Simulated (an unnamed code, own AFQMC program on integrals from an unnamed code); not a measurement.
# The silicon atom (triplet): quantum Monte Carlo beside coupled cluster, cc-pVTZ

How near does AFQMC come to the top of the ladder for the silicon atom (triplet)?

Method: cc-pVTZ, frozen cores; program: unnamed code, Gaussian basis, and an in-house AFQMC program on its integrals; all values are calculated.

To be run: Full CI; PBE (unrestricted); CCSD(T) on UHF; r2SCAN (unrestricted); PBE0 (unrestricted); B3LYP (unrestricted); wB97M-V (unrestricted); B2PLYP (unrestricted); Full CI; Full CI (quintet); CCSDT(Q) on UHF; Phaseless AFQMC, CISD trial on UHF; Phaseless AFQMC, single-determinant trial on UHF.

1 further run of the same task is left out (it didn't finish).

### 1 The atom

A free atom, in its lowest state of this spin that the program finds.

1 atom, charge 0, spin multiplicity 3.

### 2 Full CI

File in.yaml:

```yaml
crystal:
  periodic: [false, false, false]
  atoms:
    - {symbol: Si, position_ang: [0.000000, 0.000000, 0.000000]}
basis:
  gaussian: {orbitals: cc-pVTZ}
magnetization: {spin_polarized: false, initial_magnetization: 2}
correlation: {method: fci, electrons: outside_noble_gas}
```

Command:

```
dft run in.yaml --threads 1 --pin off --events-out ev --progress --plain --max-ram 16896MiB --backend cuda --devices 0, --max-vram 18GiB
```

The program printed:

```text
Functional definition: HF
  name "HF"
  cite "Fock, Z. Phys. 61, 126 (1930) doi:10.1007/BF01340294"
  parent pbe
  exchange = exact_x
  correlation = 0
311 factors; integrals over basis functions are off by at most 3.5e-8 eV
mean field evaluation 1: about -7859.8253 eV, gradient 3.7e0 eV
mean field evaluation 2: about -7859.8253 eV, gradient 3.7e0 eV
mean field evaluation 4: about -7860.0665 eV, gradient 4.0e-1 eV
mean field evaluation 8: about -7860.0675 eV, gradient 7.3e-5 eV
mean field evaluation 16: about -7860.0675 eV, gradient 9.1e-7 eV
mean field -7860.06746233 eV, -288.8521514954 hartree, gradient 2.1e-6 eV, S^2 2.000000; 3 other end points of the search recorded, 0 dependent functions left out
mean field evaluation 32: about -7859.9629 eV, gradient 4.0e0 eV
5 core orbitals not correlated: weight in the atoms' cores, before any rotation towards them, 1.000 or more for the frozen orbitals, at most 0.000 for the correlated occupied ones
reference -7860.06746233 eV, -288.8521514954 hartree; 3, 1 occupied and 26, 28 virtual orbitals, 311 factors
state -7862.29154240 eV, -288.9338849308 hartree
Total energy: -7862.29154240 eV, -288.9338849308 hartree
```

Wall time 1.8 s (1 × NVIDIA H100 80GB HBM3 with 1 thread of AMD EPYC 7R13 (Zen 3), shared host).

From the report: 20,508 determinants, symmetry B2g.

### 3 PBE (unrestricted)

File in.yaml:

```yaml
crystal:
  periodic: [false, false, false]
  atoms:
    - {symbol: Si, position_ang: [0.000000, 0.000000, 0.000000]}
basis:
  gaussian: {orbitals: cc-pVTZ}
magnetization: {spin_polarized: true, initial_magnetization: 2}
hamiltonian: {xc: {name: PBE}}
output: {orbitals: {seedname: orbitals}}
```

Command:

```
dft run in.yaml --threads 1 --pin off --events-out ev --progress --plain --max-ram 5632MiB --backend cpu
```

The program printed:

```text
Functional definition: PBE
  name "PBE"
  cite "Perdew, Burke & Ernzerhof, Phys. Rev. Lett. 77, 3865 (1996) doi:10.1103/PhysRevLett.77.3865"
  parent pbe
  parameter kappa = 0.804
  parameter beta = 0.06672455060314922
  exchange = pbe_x(kappa = kappa, mu = beta*pi^2/3)
  correlation = pbe_c(beta = beta)
275 factors; their error is unknown
mean field evaluation 1: about -7870.1774 eV, gradient 2.9e0 eV
mean field evaluation 2: about -7870.2617 eV, gradient 1.4e0 eV
mean field evaluation 4: about -7870.2765 eV, gradient 5.6e-2 eV
mean field evaluation 8: about -7870.2561 eV, gradient 1.7e-4 eV
mean field evaluation 16: about -7870.2561 eV, gradient 8.2e-5 eV
mean field -7870.25608487 eV, -289.2265764678 hartree, gradient 7.0e-6 eV, S^2 2.003911; 2 other end points of the search recorded, 0 dependent functions left out
reference -7870.25611018 eV, -289.2265773979 hartree; 8, 6 occupied and 26, 28 virtual orbitals, 275 factors
Total energy: -7870.25611018 eV, -289.2265773979 hartree
```

Run time: 0.4 s. Hardware: 1 thread of AMD EPYC 7R13 (Zen 3), shared host.

From the report: ⟨S²⟩ of the determinant 2.004 (pure triplet: 2.00).

### 4 CCSD(T) on UHF

Changes to in.yaml since step 3:

```diff
@@ -7,3 +7,2 @@
 magnetization: {spin_polarized: true, initial_magnetization: 2}
-hamiltonian: {xc: {name: PBE}}
-output: {orbitals: {seedname: orbitals}}
+correlation: {method: ccsd_t, electrons: outside_noble_gas, hamiltonian_folder: ham}
```

Command:

```
dft run in.yaml --threads 1 --pin off --events-out ev --progress --plain --max-ram 16896MiB --backend cuda --devices 0, --max-vram 18GiB
```

The program printed (excerpt; [...] marks lines left out):

```text
Functional definition: HF
  name "HF"
  cite "Fock, Z. Phys. 61, 126 (1930) doi:10.1007/BF01340294"
  parent pbe
[...]
204 factors; integrals over basis functions are off by at most 2.0e-4 eV
[...]
mean field -7860.18381824 eV, -288.8564274965 hartree, gradient 2.1e-6 eV, S^2 2.014737; 6 other end points of the search recorded, 0 dependent functions left out
5 core orbitals not correlated: weight in the atoms' cores, before any rotation towards them, 1.000 or more for the frozen orbitals, at most 0.000 for the correlated occupied ones
reference -7860.18381824 eV, -288.8564274965 hartree; 3, 1 occupied and 26, 28 virtual orbitals, 204 factors
second order -1.52590197 eV of doubles, -0.00000000 eV of singles
cycle   1  -1.86462391 eV  change   -3.4e-1 eV  update   5.5e-2
[...]
cycle   9  -2.02040583 eV  change    4.1e-7 eV  update   4.8e-7
perturbative correction -0.06657982 eV, -0.0024467634 hartree
Total energy: -7862.27080390 eV, -288.9331228047 hartree
```

Wall time 1.3 s (1 × NVIDIA H100 80GB HBM3 with 1 thread of AMD EPYC 7R13 (Zen 3), shared host).

From the report: ⟨S²⟩ of the determinant 2.015 (pure triplet: 2.00); correlation -2.0870 eV; T1 0.012; largest double amplitude 0.10.

This run also writes the integrals to the folder ham.

### 5 r2SCAN (unrestricted)

Changes to in.yaml since step 4:

```diff
@@ -7,2 +7,2 @@
 magnetization: {spin_polarized: true, initial_magnetization: 2}
-correlation: {method: ccsd_t, electrons: outside_noble_gas, hamiltonian_folder: ham}
+hamiltonian: {xc: {name: r2SCAN}}
```

Command:

```
dft run in.yaml --threads 1 --pin off --events-out ev --progress --plain --max-ram 5632MiB --backend cpu
```

The program printed:

```text
Functional definition: r2SCAN
  name "r2SCAN"
  cite "Furness, Kaplan, Ning, Perdew & Sun, J. Phys. Chem. Lett. 11, 8208 (2020) doi:10.1021/acs.jpclett.0c02405"
  cite "Furness, Kaplan, Ning, Perdew & Sun, J. Phys. Chem. Lett. 11, 9248 (2020) doi:10.1021/acs.jpclett.0c03077"
  parent r2scan
  parameter k0 = 0.174
  parameter k1 = 0.065
  parameter a1 = 4.9479
  exchange = r2scan_x(k0 = k0, k1 = k1, a1 = a1)
  correlation = r2scan_c
275 factors; their error is unknown
mean field evaluation 1: about -7873.4226 eV, gradient 3.0e0 eV
mean field evaluation 2: about -7873.5246 eV, gradient 1.1e0 eV
mean field evaluation 4: about -7873.5334 eV, gradient 4.8e-2 eV
mean field evaluation 8: about -7873.5122 eV, gradient 7.4e-4 eV
mean field evaluation 16: about -7873.5122 eV, gradient 2.7e-2 eV
mean field evaluation 32: about -7873.5122 eV, gradient 1.8e-4 eV
mean field -7873.51218901 eV, -289.3462360880 hartree, gradient 1.0e-5 eV, S^2 2.009427; 2 other end points of the search recorded, 0 dependent functions left out
reference -7873.51219756 eV, -289.3462364022 hartree; 8, 6 occupied and 26, 28 virtual orbitals, 275 factors
Total energy: -7873.51219756 eV, -289.3462364022 hartree
```

It took 1.1 s on 1 thread of AMD EPYC 7R13 (Zen 3), shared host.

From the report: ⟨S²⟩ of the determinant 2.009 (pure triplet: 2.00).

### 6 PBE0 (unrestricted)

Changes to in.yaml since step 5:

```diff
@@ -7,2 +7,3 @@
 magnetization: {spin_polarized: true, initial_magnetization: 2}
-hamiltonian: {xc: {name: r2SCAN}}
+hamiltonian: {xc: {name: PBE0}}
+output: {orbitals: {seedname: orbitals}}
```

The command is unchanged.

The program printed:

```text
Functional definition: PBE0
  name "PBE0"
  cite "Adamo & Barone, J. Chem. Phys. 110, 6158 (1999) doi:10.1063/1.478522"
  cite "Perdew, Burke & Ernzerhof, Phys. Rev. Lett. 77, 3865 (1996) doi:10.1103/PhysRevLett.77.3865"
  parent pbe
  parameter a = 0.25
  parameter kappa = 0.804
  parameter beta = 0.06672455060314922
  exchange = (1 - a)*pbe_x(kappa = kappa, mu = beta*pi^2/3) + a*exact_x
  correlation = pbe_c(beta = beta)
284 factors; their error is unknown
mean field evaluation 1: about -7870.8992 eV, gradient 2.4e0 eV
mean field evaluation 2: about -7870.9632 eV, gradient 7.1e-1 eV
mean field evaluation 4: about -7870.9676 eV, gradient 3.6e-2 eV
mean field evaluation 8: about -7871.0027 eV, gradient 3.6e-4 eV
mean field -7871.00265101 eV, -289.2540122674 hartree, gradient 3.1e-5 eV, S^2 2.005535; 0 other end points of the search recorded, 0 dependent functions left out
reference -7871.00266997 eV, -289.2540129643 hartree; 8, 6 occupied and 26, 28 virtual orbitals, 284 factors
Total energy: -7871.00266997 eV, -289.2540129643 hartree
```

It took 0.24 s on 1 thread of AMD EPYC 7R13 (Zen 3), shared host.

From the report: ⟨S²⟩ of the determinant 2.006 (pure triplet: 2.00).

### 7 B3LYP (unrestricted)

Changes to in.yaml since step 6:

```diff
@@ -7,3 +7,2 @@
 magnetization: {spin_polarized: true, initial_magnetization: 2}
-hamiltonian: {xc: {name: PBE0}}
-output: {orbitals: {seedname: orbitals}}
+hamiltonian: {xc: {name: B3LYP}}
```

Launched as before.

The program printed (excerpt; [...] marks lines left out):

```text
Functional definition: B3LYP
  name "B3LYP"
  cite "Stephens, Devlin, Chabalowski & Frisch, J. Phys. Chem. 98, 11623 (1994) doi:10.1021/j100096a001"
  cite "Becke, Phys. Rev. A 38, 3098 (1988) doi:10.1103/PhysRevA.38.3098"
  cite "Lee, Yang & Parr, Phys. Rev. B 37, 785 (1988) doi:10.1103/PhysRevB.37.785"
  cite "Vosko, Wilk & Nusair, Can. J. Phys. 58, 1200 (1980) doi:10.1139/p80-159"
[...]
284 factors; their error is unknown
[...]
mean field -7874.87510851 eV, -289.3963224558 hartree, gradient 1.3e-5 eV, S^2 2.003890; 1 other end points of the search recorded, 0 dependent functions left out
reference -7874.87526031 eV, -289.3963280344 hartree; 8, 6 occupied and 26, 28 virtual orbitals, 284 factors
Total energy: -7874.87526031 eV, -289.3963280344 hartree
```

It took 0.37 s on 1 thread of AMD EPYC 7R13 (Zen 3), shared host.

From the report: ⟨S²⟩ of the determinant 2.004 (pure triplet: 2.00).

### 8 wB97M-V (unrestricted)

Changes to in.yaml since step 7:

```diff
@@ -7,2 +7,3 @@
 magnetization: {spin_polarized: true, initial_magnetization: 2}
-hamiltonian: {xc: {name: B3LYP}}
+hamiltonian: {xc: {name: wB97M-V}}
+output: {orbitals: {seedname: orbitals}}
```

The command is unchanged.

The program printed (excerpt; [...] marks lines left out):

```text
Functional definition: wB97M-V
  name "wB97M-V"
  cite "Mardirossian & Head-Gordon, J. Chem. Phys. 144, 214110 (2016) doi:10.1063/1.4952647"
  cite "Becke, J. Chem. Phys. 107, 8554 (1997) doi:10.1063/1.475007"
  cite "Vydrov & Van Voorhis, J. Chem. Phys. 133, 244103 (2010) doi:10.1063/1.3521275"
  # Of w^i u^j: cxij and so on, Table III.
[...]
  gx(w, u) = 1 - cx + cx01*u + cx10*w
  gss(w, u) = css00 + css04*u^4 + css10*w + css20*w^2 + css43*w^4*u^3
  gos(w, u) = cos00 + cos10*w + (cos20 + cos21*u)*w^2 + (cos60 + cos61*u)*w^6
[...]
      + integral(e_c_pw_mod_opposite_spin*gos(b97_w_opposite, b97_u_opposite)) + vv10(b, c)
284 factors; their error is unknown
52 factors; integrals over basis functions are off by at most 1.4e-4 eV
[...]
mean field -7873.80882708 eV, -289.3571373359 hartree, gradient 1.3e-5 eV, S^2 2.001418; 0 other end points of the search recorded, 0 dependent functions left out
reference -7873.80884953 eV, -289.3571381608 hartree; 8, 6 occupied and 26, 28 virtual orbitals, 284 factors
Total energy: -7873.80884953 eV, -289.3571381608 hartree
```

Wall time 0.73 s (1 thread of AMD EPYC 7R13 (Zen 3), shared host).

From the report: ⟨S²⟩ of the determinant 2.001 (pure triplet: 2.00).

### 9 B2PLYP (unrestricted)

File in.yaml:

```yaml
crystal:
  periodic: [false, false, false]
  atoms:
    - {symbol: Si, position_ang: [0.000000, 0.000000, 0.000000]}
basis:
  gaussian: {orbitals: cc-pVTZ}
magnetization: {spin_polarized: true, initial_magnetization: 2}
hamiltonian: {xc: {name: B2PLYP}}
correlation: {electrons: outside_noble_gas}
```

Same command.

The program printed (excerpt; [...] marks lines left out):

```text
Functional definition: B2PLYP
  name "B2PLYP"
  cite "Grimme, J. Chem. Phys. 124, 034108 (2006) doi:10.1063/1.2148954"
  cite "Becke, Phys. Rev. A 38, 3098 (1988) doi:10.1103/PhysRevA.38.3098"
  cite "Lee, Yang & Parr, Phys. Rev. B 37, 785 (1988) doi:10.1103/PhysRevB.37.785"
[...]
204 factors; integrals over basis functions are off by at most 2.0e-4 eV
[...]
mean field -7870.59278121 eV, -289.2389498301 hartree, gradient 8.8e-6 eV, S^2 2.007093; 0 other end points of the search recorded, 0 dependent functions left out
5 core orbitals not correlated: weight in the atoms' cores, before any rotation towards them, 1.000 or more for the frozen orbitals, at most 0.000 for the correlated occupied ones
reference -7870.59287728 eV, -289.2389533606 hartree; 3, 1 occupied and 26, 28 virtual orbitals, 204 factors
second order -1.96352910 eV of doubles, -0.00000000 eV of singles
Total energy: -7871.12303014 eV, -289.2584361187 hartree
```

Run time: 0.28 s. Hardware: 1 thread of AMD EPYC 7R13 (Zen 3), shared host.

From the report: ⟨S²⟩ of the determinant 2.007 (pure triplet: 2.00).

(Part 1 of 2 ends here.)
